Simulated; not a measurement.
# LuPd3: stress in a strained cell

Aim: deform LuPd3 (zz strain of -2 %) and compute stress, forces and field gradients with LAPW, PAW and all-electron datasets made for the crystal.

Method: DFT LDA, scalar-relativistic.

## 1. The structure to begin with

The structure is cubic, space group Pm-3m (No. 221). Conventional cell: a = 4.029 Å, b = 4.029 Å, c = 4.029 Å, α = 90.00°, β = 90.00°, γ = 90.00°. Around Lu (site symmetry m-3m) lie 12 Pd at 2.85 Å. Pd (site symmetry 4/mmm) is surrounded by 4 Lu at 2.85 Å and 8 Pd at 2.85 Å.

Coordinates:

```
CELL_PARAMETERS angstrom
4.02900 0.00000 0.00000
0.00000 4.02900 0.00000
0.00000 0.00000 4.02900
ATOMIC_POSITIONS crystal
Lu 0.00000 0.00000 0.00000
Pd 0.00000 0.50000 0.50000
Pd 0.50000 0.00000 0.50000
Pd 0.50000 0.50000 0.00000
```

Atoms are numbered in the order of the input: Lu1, Pd2, Pd3, Pd4.

## 2. The deformed structure

Space group Pm-3m before, P4/mmm after.

## 3. LAPW, all electrons

The input, input.yaml:

```yaml
crystal:
  lattice:
    - [4.029, 0.0, 0.0]
    - [0.0, 4.029, 0.0]
    - [0.0, 0.0, 3.94842]
  atoms:
    - { symbol: Lu, position: [0.0, 0.0, 0.0] }
    - { symbol: Pd, position: [0.0, 0.5, 0.5] }
    - { symbol: Pd, position: [0.5, 0.0, 0.5] }
    - { symbol: Pd, position: [0.5, 0.5, 0.0] }
kpoints:
  mp_grid: { grid: [10, 10, 10] }
  band_path:
    path:
      - [0.0, 0.0, 0.0]
      - [0.0, 0.5, 0.0]
      - [0.5, 0.5, 0.0]
      - [0.0, 0.0, 0.0]
      - [0.0, 0.0, 0.5]
      - [0.0, 0.5, 0.5]
      - [0.5, 0.5, 0.5]
      - [0.0, 0.0, 0.5]
      - [0.0, 0.5, 0.0]
    npoints: 5
scf:
  occupations: { method: fermi_dirac, width: 0.05 }
hamiltonian:
  xc: lda
  pseudopotentials: { kind: all_electron, lapw: { basis_error: 0.001 } }
output:
  forces: true
  stress: true
  eigenvalues: true
```

On the command line:

```console
> dft run input.yaml --threads 1 --pin off --max-ram 4096MiB --backend cpu --events-out ev --progress --plain --runs-dir out
```

The program printed:

```text
LAPW: plane waves up to 8.387 Å⁻¹, error target 1.0e-3 eV per atom; small_component_spin mean_spin; Pd in spheres of 1.372 Å, 28 of its electrons in bands, Dirac shells []; Lu in spheres of 1.448 Å, 41 of its electrons in bands, Dirac shells []
Engine: dft
Pseudopotentials: kind: all_electron
Pseudopotential: Lu, LAPW, valence charge 41, Koelling and Harmon's equation, gaussian nucleus
Pseudopotential: Pd, LAPW, valence charge 28, Koelling and Harmon's equation, gaussian nucleus
Functional definition: SPW92
  exchange = slater_x
  correlation = pw_c
Crystal: 4 atoms, lattice volume = 64.094 Å³
Basis set: ecut = 267.9956938212129 eV, 619 PW (Γ), exchange–correlation at level 2
Bands: 75, of which v1, the nominal top of the filled ones, is band 63 counted from 1 (62 counted from 0)
Symmetry: 16 space group operations
Space group: P4/mmm (ITA 123), of the structure as read, at distance tolerance 4.0e-5 Å
k-points: 126 of 1000
Non-local potential: Lu, projectors of the file, none
Non-local potential: Pd, projectors of the file, none
Initial density: superposition of atomic densities (chi_scale 0.1, normalization cell, long waves kept (reshape's long-wave potential 0.00 eV rms))
Initial wavefunctions: plane waves of lowest kinetic energy (no species holds an atomic orbital)
Functional: x = slater, c = lda
iter 1 solved again at ethr=7.48e-3 eV; its pass at ethr=1.00e-1 eV (dr2=9.35e0 eV) is discarded
SCF iter   1: F=—  HF=-807549.860744 eV  |F-HF|=—  |Δ(HF+E_count)|=         —  Δρ=9.09e-2  dr2=9.35e0  ethr=7.48e-3  ⟨swp⟩=2.0  Hψ=55831  notcnv=0
preconditioner: auto → Kerker (q_TF=auto, 3.050 Å⁻¹)  [metal: Δε(μ)=0.008 eV  Ē_g=12.823 eV  σ=0.050 eV  W_gap=0.04  n_scr=26 (ndim 8)  ℏωp=33.8 eV  f_vac=0.005  D(μ)=3.03/eV (n_scr^D=26)]
SCF iter   2: F=—  HF=-807549.349170 eV  |F-HF|=—  |Δ(HF+E_count)|=   5.12e-1  Δρ=4.52e-2  dr2=2.35e0  ethr=7.48e-3  ⟨swp⟩=2.8  Hψ=26324  notcnv=0
iter 3 solved again at ethr=3.50e-5 eV; its pass at ethr=1.88e-3 eV (dr2=4.37e-2 eV) is discarded
SCF iter   3: F=—  HF=-807543.216597 eV  |F-HF|=—  |Δ(HF+E_count)|=    6.13e0  Δρ=8.91e-3  dr2=4.38e-2  ethr=3.50e-5  ⟨swp⟩=2.0  Hψ=47535  notcnv=0
SCF iter   4: F=—  HF=-807543.171657 eV  |F-HF|=—  |Δ(HF+E_count)|=         —  Δρ=7.52e-3  dr2=4.05e-2  ethr=3.50e-5  ⟨swp⟩=2.0  Hψ=27591  notcnv=0
the basis was enlarged: its passes take 488.7 KiB over the memory plan, 1 of 1 planned eigensolver slots
SCF iter   5: F=—  HF=-807543.166847 eV  |F-HF|=—  |Δ(HF+E_count)|=   4.81e-3  Δρ=5.07e-3  dr2=2.88e-2  ethr=3.24e-5  ⟨swp⟩=2.0  Hψ=27560  notcnv=0
SCF iter   6: F=—  HF=-807543.155183 eV  |F-HF|=—  |Δ(HF+E_count)|=   1.17e-2  Δρ=3.34e-3  dr2=1.15e-2  ethr=2.30e-5  ⟨swp⟩=2.0  Hψ=26289  notcnv=0
SCF iter   7: F=—  HF=-807543.157091 eV  |F-HF|=—  |Δ(HF+E_count)|=   1.91e-3  Δρ=2.65e-3  dr2=8.54e-3  ethr=9.19e-6  ⟨swp⟩=2.0  Hψ=26977  notcnv=0
SCF iter   8: F=—  HF=-807543.154187 eV  |F-HF|=—  |Δ(HF+E_count)|=   2.90e-3  Δρ=5.36e-4  dr2=1.28e-4  ethr=6.83e-6  ⟨swp⟩=2.0  Hψ=25491  notcnv=0
SCF iter   9: F=—  HF=-807543.154158 eV  |F-HF|=—  |Δ(HF+E_count)|=   2.89e-5  Δρ=2.80e-4  dr2=4.21e-5  ethr=1.02e-7  ⟨swp⟩=2.0  Hψ=27568  notcnv=0
SCF iter  10: F=—  HF=-807543.154140 eV  |F-HF|=—  |Δ(HF+E_count)|=   1.80e-5  Δρ=1.29e-4  dr2=2.30e-5  ethr=3.37e-8  ⟨swp⟩=2.0  Hψ=27568  notcnv=0
SCF iter  11: F=—  HF=-807543.154136 eV  |F-HF|=—  |Δ(HF+E_count)|=   3.91e-6  Δρ=4.92e-5  dr2=3.94e-6  ethr=1.84e-8  ⟨swp⟩=2.0  Hψ=27568  notcnv=0
SCF iter  12: F=—  HF=-807543.154136 eV  |F-HF|=—  |Δ(HF+E_count)|=   7.71e-7  Δρ=1.67e-5  dr2=1.97e-7  ethr=3.15e-9  ⟨swp⟩=2.0  Hψ=27568  notcnv=0
SCF iter  13: F=—  HF=-807543.154135 eV  |F-HF|=—  |Δ(HF+E_count)|=   1.24e-7  Δρ=1.33e-5  dr2=1.87e-7  ethr=1.58e-10  ⟨swp⟩=2.0  Hψ=27568  notcnv=0
SCF iter  14: F=-807543.154135 eV  HF=-807543.154135 eV  |F-HF|=7.32e-8  |Δ(HF+E_count)|=   1.86e-8  Δρ=6.83e-6  dr2=5.52e-8  ethr=1.50e-10  ⟨swp⟩=2.0  Hψ=27568  notcnv=0
SCF 1 converged in 14 iterations: F = -807543.154135 eV  dr2 = 5.52e-8
NSCF: frozen V_eff on 41 k-points
SCF converged after 14 iterations
Free energy (F): -807543.154135 eV
Harris-Foulkes:  -807543.154135 eV  (|F-HF|=7.32e-8)
Internal energy: -807543.137462 eV  (E = F + TS)
E sigma→0 (E₀):  -807543.145799 eV
Entropy (-TS):   -0.016673 eV (-4.168 meV/atom)
Fermi energy:    21.390718 eV
--- Per-component energies (eV) ---
  E_band       = -12823.266885
  E_kinetic    = 868498.717268
  E_xc         = -19350.201908
  E_electrostatic = -1656691.652822  (all electrons and nuclei)
  E_smearing   = -0.016673  (= −TS)
  E_closure    = 0.000000  (closes the sum)
  E_atoms      = -807519.148097  (free atoms, spherical and without spin; not in F)
  Σ components = -807543.154135   (vs F -807543.154135, Δ=0.00e0)
  Basis errors (estimates in eV, not in F): energy 2.4e-4 per atom: plane waves 2.0e-4 (1.0e-4 summed), levels above the bands 3.5e-119, relativity 5.1e-9, radial functions 3.9e-5, core shells 6.1e-8; eigenvalues (radial functions only) 1.8e-6; not estimated: angular momenta, meshes, grids; target (lapw.basis_error) 1.0e-3; muffin-tin radii Pd 1.372 Å, Lu 1.448 Å
--- Forces (eV/Å), atoms counted from 1 ---
  atom   1  Lu     0.00000000    -0.00000000    -0.00000000
  atom   2  Pd    -0.00000000    -0.00000000     0.00000000
  atom   3  Pd    -0.00000000    -0.00000000     0.00000000
  atom   4  Pd     0.00000000    -0.00000000     0.00000000
  max |Σ_I F_I| component: 4.61e-29 eV/Å
--- Stress (GPa, compression-positive) ---
       -3.912311      -0.000000      -0.000000
       -0.000000      -3.912311      -0.000000
       -0.000000      -0.000000      -2.347579
  P = ⅓ Tr σ = -3.3907 GPa (-33.907 kbar)
--- Band table (eV; the first three rows and the last of 126) ---
  k-point 0: bands = ["-329.6142", "-329.6123", "-329.6123", "-303.0807", "-303.0807", "-303.0728", "-303.0728", "-303.0557", "-303.0471", "-303.0292", "-303.0292", "-303.0261", "-303.0261", "-303.0094", "-303.0094", "-302.9888", "-302.9888", "-302.9694", "-164.1040", "-164.1019", "-164.1007", "-164.1007", "-164.0996", "-62.4311", "-62.4000", "-62.3778", "-33.6994", "-28.3375", "-28.3299", "-28.3299", "-28.2551", "-28.2366", "-28.2366", "-28.0790", "-28.0790", "-28.0668", "-4.4587", "-4.4587", "-4.4573", "14.3654", "16.3827", "16.3914", "16.4825", "16.7936", "16.8076", "16.8076", "17.4665", "17.4665", "17.4672", "17.4801", "17.4801", "17.4809", "17.4848", "19.0046", "19.0046", "19.1556", "20.3462", "20.5024", "21.0135", "21.3899", "21.5052", "21.5052", "24.8712", "24.8712", "25.2482", "25.4869", "25.6120", "28.0528", "28.1904", "28.1904", "32.7195", "32.7195", "32.7974", "32.9931", "34.6913"]
  k-point 1: bands = ["-329.6142", "-329.6123", "-329.6123", "-303.0807", "-303.0807", "-303.0728", "-303.0728", "-303.0557", "-303.0471", "-303.0292", "-303.0292", "-303.0261", "-303.0261", "-303.0094", "-303.0094", "-302.9888", "-302.9888", "-302.9694", "-164.1040", "-164.1019", "-164.1007", "-164.1007", "-164.0996", "-62.4304", "-62.4000", "-62.3784", "-33.6995", "-28.3332", "-28.3274", "-28.3274", "-28.2554", "-28.2366", "-28.2366", "-28.0815", "-28.0815", "-28.0711", "-4.4680", "-4.4599", "-4.4599", "14.5003", "16.4471", "16.4781", "16.5498", "16.8272", "16.8732", "16.8732", "17.4630", "17.4630", "17.4664", "17.4832", "17.4832", "17.4875", "17.4937", "19.0486", "19.0486", "19.0990", "20.3604", "20.4361", "20.9451", "21.2634", "21.2634", "21.3902", "24.2854", "24.8945", "24.8945", "25.4156", "26.1434", "28.0162", "28.2129", "28.2129", "32.2687", "32.9292", "33.0437", "33.0437", "35.0970"]
  k-point 2: bands = ["-329.6142", "-329.6123", "-329.6123", "-303.0807", "-303.0807", "-303.0728", "-303.0728", "-303.0557", "-303.0471", "-303.0292", "-303.0292", "-303.0261", "-303.0261", "-303.0094", "-303.0094", "-302.9888", "-302.9888", "-302.9694", "-164.1040", "-164.1019", "-164.1007", "-164.1007", "-164.0996", "-62.4286", "-62.4000", "-62.3802", "-33.6999", "-28.3214", "-28.3204", "-28.3204", "-28.2561", "-28.2367", "-28.2367", "-28.0884", "-28.0884", "-28.0830", "-4.4957", "-4.4631", "-4.4631", "14.8915", "16.6105", "16.7244", "16.7417", "16.9182", "17.0602", "17.0602", "17.4538", "17.4538", "17.4660", "17.5007", "17.5007", "17.5112", "17.5262", "18.9387", "19.1641", "19.1641", "20.2499", "20.3947", "20.6941", "20.6941", "20.7461", "21.3908", "22.9291", "24.7630", "24.7630", "25.2192", "26.3997", "27.9251", "28.5159", "28.5159", "31.2776", "33.0535", "33.5918", "33.5918", "34.5616"]
  k-point 125: bands = ["-329.6142", "-329.6123", "-329.6123", "-303.0807", "-303.0807", "-303.0728", "-303.0728", "-303.0557", "-303.0471", "-303.0292", "-303.0292", "-303.0261", "-303.0261", "-303.0094", "-303.0094", "-302.9888", "-302.9888", "-302.9694", "-164.1040", "-164.1019", "-164.1007", "-164.1007", "-164.0996", "-62.4115", "-62.4115", "-62.3854", "-33.6961", "-28.3573", "-28.3525", "-28.3525", "-28.3112", "-28.1860", "-28.1595", "-28.1595", "-28.0572", "-28.0319", "-4.5182", "-4.5040", "-4.5040", "16.4642", "16.5275", "16.5317", "16.5317", "17.4552", "17.4692", "17.4727", "17.4727", "17.4812", "17.4834", "17.4834", "18.3867", "18.4781", "18.4781", "19.1455", "19.1455", "19.2319", "19.3381", "19.5200", "21.1044", "21.1044", "21.1707", "22.2058", "23.0230", "23.0230", "23.0568", "24.4262", "24.4262", "24.5629", "27.7555", "27.7911", "30.1614", "32.4502", "32.6718", "32.6718", "36.3984"]
```

Run time: 7 min. Hardware: 1 thread of AMD EPYC 7R43 (Zen 3), shared host; peak memory 1.5 GiB.

In short: pressure -3.39 GPa; no gap.

## 4. Frozen-core PAW

The input, input.yaml:

```yaml
crystal:
  lattice:
    - [4.029, 0.0, 0.0]
    - [0.0, 4.029, 0.0]
    - [0.0, 0.0, 3.94842]
  atoms:
    - { symbol: Lu, position: [0.0, 0.0, 0.0] }
    - { symbol: Pd, position: [0.0, 0.5, 0.5] }
    - { symbol: Pd, position: [0.5, 0.0, 0.5] }
    - { symbol: Pd, position: [0.5, 0.5, 0.0] }
kpoints:
  mp_grid: { grid: [10, 10, 10] }
scf:
  occupations: { method: fermi_dirac, width: 0.05 }
hamiltonian:
  xc: lda
  pseudopotentials: { kind: paw }
output:
  forces: true
  stress: true
  eigenvalues: true
  efg: { contact_densities: true }
```

On the command line:

```console
> dft run input.yaml --threads 1 --pin off --max-ram 4096MiB --backend cpu --events-out ev --progress --plain --runs-dir out
```

The program printed:

```text
Pd, Lu: output.efg is read without spin–orbit coupling, which moves field gradients at and beside such atoms by some per cent and up to a factor of two; PAW files take it under magnetization.noncollinear and magnetization.spin_orbit
[... 1 set-up line as earlier in the session ...]
Pseudopotentials: kind: paw
Pseudopotential: Lu, paw, valence charge 25, recommended cutoff 420 eV (normal)
Pseudopotential: Pd, paw, valence charge 18, recommended cutoff 420 eV (normal)
[... 3 set-up lines as earlier in the session ...]
Crystal: 4 atoms, lattice volume = 64.094 Å³
Basis set: ecut = 420 eV, 1253 PW (Γ)
Bands: 48, of which v1, the nominal top of the filled ones, is band 40 counted from 1 (39 counted from 0)
[... 2 set-up lines as earlier in the session ...]
k-points: 126 of 1000
Non-local potential: Lu, projectors of the file, l = 0: 3, l = 1: 2, l = 2: 2, l = 3: 3
Non-local potential: Pd, projectors of the file, l = 0: 2, l = 1: 2, l = 2: 2, l = 3: 1
PAW form: soft (Blöchl's): semilocal exchange-correlation on the pseudo side does not see the compensation charge
PAW frozen core: Lu, regenerated for the run's functional, and the local potential with it (the file was generated under x = pbe(κ = 0.804, μ = 0.2195149727645171), c = pbe(β = 0.06672455060314922))
PAW frozen core: Pd, regenerated for the run's functional, and the local potential with it (the file was generated under x = pbe(κ = 0.804, μ = 0.2195149727645171), c = pbe(β = 0.06672455060314922))
PAW one-centre angular grid: Lu, 590 points (default); XC on 64 Gauss nodes
PAW one-centre angular grid: Pd, 590 points (default); XC on 64 Gauss nodes
Initial density: superposition of atomic densities (neutral atoms: chi_scale 0, normalization atom), corrected by the library's trained network
Initial wavefunctions: pseudopotential atomic-orbital guess
[... 1 set-up line as earlier in the session ...]
SCF iter   1: F=—  HF=-35030.453110 eV  |F-HF|=—  |Δ(HF+E_count)|=         —  Δρ=1.31e-2  dr2=1.32e-1  ethr=1.77e-3  ⟨swp⟩=6.9  Hψ=26020  notcnv=0  defer=15
preconditioner: auto → Kerker (q_TF=auto, 2.825 Å⁻¹)  [metal: Δε(μ)=0.004 eV  Ē_g=10.700 eV  σ=0.050 eV  W_gap=0.02  n_scr=26 (ndim 8)  ℏωp=33.8 eV  f_vac=0.000  D(μ)=2.56/eV (n_scr^D=18)]
SCF iter   2: F=—  HF=-35030.430154 eV  |F-HF|=—  |Δ(HF+E_count)|=   2.30e-2  Δρ=5.70e-3  dr2=2.88e-2  ethr=1.68e-4  ⟨swp⟩=2.8  Hψ=13078  notcnv=0  defer=253
SCF iter   3: F=—  HF=-35030.425987 eV  |F-HF|=—  |Δ(HF+E_count)|=   4.17e-3  Δρ=1.36e-3  dr2=2.60e-3  ethr=3.64e-5  ⟨swp⟩=2.3  Hψ=8794  notcnv=0  defer=253
SCF iter   4: F=—  HF=-35030.425773 eV  |F-HF|=—  |Δ(HF+E_count)|=   2.14e-4  Δρ=9.46e-4  dr2=6.58e-4  ethr=3.29e-6  ⟨swp⟩=3.1  Hψ=11276  notcnv=0  defer=253
SCF iter   5: F=—  HF=-35030.425157 eV  |F-HF|=—  |Δ(HF+E_count)|=   6.15e-4  Δρ=4.50e-4  dr2=1.27e-4  ethr=8.33e-7  ⟨swp⟩=3.0  Hψ=11603  notcnv=0  defer=253
SCF iter   6: F=—  HF=-35030.425127 eV  |F-HF|=—  |Δ(HF+E_count)|=   3.00e-5  Δρ=2.04e-4  dr2=2.15e-5  ethr=1.61e-7  ⟨swp⟩=2.5  Hψ=10863  notcnv=0  defer=253
SCF iter   7: F=—  HF=-35030.425117 eV  |F-HF|=—  |Δ(HF+E_count)|=   9.82e-6  Δρ=3.66e-5  dr2=3.44e-7  ethr=2.73e-8  ⟨swp⟩=2.5  Hψ=11388  notcnv=0  defer=253
SCF iter   8: F=-35030.425117 eV  HF=-35030.425117 eV  |F-HF|=4.71e-8  |Δ(HF+E_count)|=   1.51e-7  Δρ=6.11e-6  dr2=2.91e-8  ethr=1.27e-10  ⟨swp⟩=12.4  Hψ=37591  notcnv=0
SCF 1 converged in 8 iterations: F = -35030.425117 eV  dr2 = 2.91e-8
SCF converged after 8 iterations
Free energy (F): -35030.425117 eV
Harris-Foulkes:  -35030.425117 eV  (|F-HF|=4.71e-8)
Internal energy: -35030.408496 eV  (E = F + TS)
E sigma→0 (E₀):  -35030.416806 eV
Entropy (-TS):   -0.016621 eV (-4.155 meV/atom)
Fermi energy:    19.640062 eV
--- Per-component energies (eV) ---
  E_band       = -252.337195
  E_kinetic    = 1970.343582
  E_local      = -11098.103766  (includes V_loc(G=0)·N_el)
  E_nonlocal   = 1256.199851
  E_hartree    = 4586.275307
  E_xc         = -723.694452
  E_vxc        = -897.469854  (∫ρ·V_xc dr)
  E_paw        = -18007.082634  (= ΣΔE_a)
  E_vpaw       = -655.852970  (= ΣTr[D̂ρ^β])
  E_aug_tail   = 0.000601  (compensation charges beyond the density's cutoff)
  E_ewald      = -13018.707820
  E_core_change = 4.360836  (= ΣΔE_core)
  E_smearing   = -0.016621  (= −TS)
  E_closure    = -0.000000  (closes the sum)
  Σ components = -35030.425117   (vs F -35030.425117, Δ=0.00e0)
--- Forces (eV/Å), atoms counted from 1 ---
  atom   1  Lu     0.00000000    -0.00000000     0.00000000
  atom   2  Pd    -0.00000000    -0.00000000    -0.00000000
  atom   3  Pd    -0.00000000    -0.00000000    -0.00000000
  atom   4  Pd     0.00000000    -0.00000000    -0.00000000
  max |Σ_I F_I| component: 1.59e-28 eV/Å
--- Stress (GPa, compression-positive) ---
       -3.912570      -0.000000      -0.000000
       -0.000000      -3.912570      -0.000000
       -0.000000      -0.000000      -2.345582
  P = ⅓ Tr σ = -3.3902 GPa (-33.902 kbar)
--- PAW observables at the nuclei: V_zz in 10²¹ V/m², potentials from the cell's mean, atoms counted from 1 ---
  atom   1  Lu V_zz =    +0.221249   η = 0.0000   by run symmetry: allowed
            electrostatic potential = -13877.237593 V   contact ρ = 6938685.573888 e/Å³
  atom   2  Pd V_zz =    -8.081511   η = 0.0457   by run symmetry: allowed
            electrostatic potential = -7255.930288 V   contact ρ = 862109.824180 e/Å³
  atom   3  Pd V_zz =    -8.081511   η = 0.0457   by run symmetry: allowed
            electrostatic potential = -7255.930288 V   contact ρ = 862109.824180 e/Å³
  atom   4  Pd V_zz =    -7.293430   η = 0.0000   by run symmetry: allowed
            electrostatic potential = -7255.950903 V   contact ρ = 862109.418489 e/Å³
--- Band table (eV; the first three rows and the last of 126) ---
  k-point 0: bands = ["-64.2139", "-64.1829", "-64.1605", "-35.4548", "-30.1077", "-30.0999", "-30.0999", "-30.0273", "-30.0084", "-30.0084", "-29.8452", "-29.8452", "-29.8329", "-6.2123", "-6.2123", "-6.2110", "12.6174", "14.6366", "14.6457", "14.7416", "15.0495", "15.0635", "15.0635", "15.7190", "15.7190", "15.7198", "15.7323", "15.7323", "15.7330", "15.7371", "17.2542", "17.2542", "17.4052", "18.5972", "18.7533", "19.2590", "19.6387", "19.7540", "19.7540", "23.1225", "23.1225", "23.4996", "23.7326", "23.8577", "26.2992", "26.4366", "26.4366", "30.9683"]
  k-point 1: bands = ["-64.2133", "-64.1829", "-64.1612", "-35.4549", "-30.1036", "-30.0973", "-30.0973", "-30.0275", "-30.0084", "-30.0084", "-29.8477", "-29.8477", "-29.8370", "-6.2216", "-6.2134", "-6.2134", "12.7524", "14.7009", "14.7322", "14.8087", "15.0831", "15.1289", "15.1289", "15.7155", "15.7155", "15.7190", "15.7354", "15.7354", "15.7396", "15.7460", "17.2981", "17.2981", "17.3488", "18.6114", "18.6871", "19.1907", "19.5126", "19.5126", "19.6390", "22.5348", "23.1450", "23.1450", "23.6614", "24.3909", "26.2627", "26.4600", "26.4600", "30.4970"]
  k-point 2: bands = ["-64.2115", "-64.1829", "-64.1629", "-35.4553", "-30.0921", "-30.0905", "-30.0905", "-30.0282", "-30.0085", "-30.0085", "-29.8544", "-29.8544", "-29.8487", "-6.2494", "-6.2165", "-6.2165", "13.1438", "14.8643", "14.9780", "14.9997", "15.1739", "15.3153", "15.3153", "15.7063", "15.7063", "15.7185", "15.7530", "15.7530", "15.7633", "15.7786", "17.1887", "17.4135", "17.4135", "18.5012", "18.6459", "18.9440", "18.9440", "18.9919", "19.6397", "21.1790", "23.0121", "23.0121", "23.4653", "24.6473", "26.1717", "26.7644", "26.7644", "29.4973"]
  k-point 125: bands = ["-64.1944", "-64.1944", "-64.1682", "-35.4514", "-30.1291", "-30.1241", "-30.1241", "-30.0748", "-29.9584", "-29.9317", "-29.9317", "-29.8215", "-29.7964", "-6.2718", "-6.2576", "-6.2576", "14.7180", "14.7841", "14.7883", "14.7883", "15.7075", "15.7213", "15.7249", "15.7249", "15.7337", "15.7359", "15.7359", "16.6383", "16.7291", "16.7291", "17.3987", "17.3987", "17.4851", "17.5857", "17.7675", "19.3520", "19.3520", "19.4183", "20.4584", "21.2728", "21.2728", "21.3064", "22.6733", "22.6733", "22.8100", "26.0014", "26.0370", "28.4099"]
```

It took 24 s on 1 thread of AMD EPYC 7R43 (Zen 3), shared host; peak memory 0.63 GiB.

Result: pressure -3.39 GPa; no gap; Vzz Lu1 0.22 (η = 0.00), Pd2 -8.08 (η = 0.05), Pd4 -7.29 (η = 0.00) (10²¹ V/m²).

(Continued in part 2 of 2.)
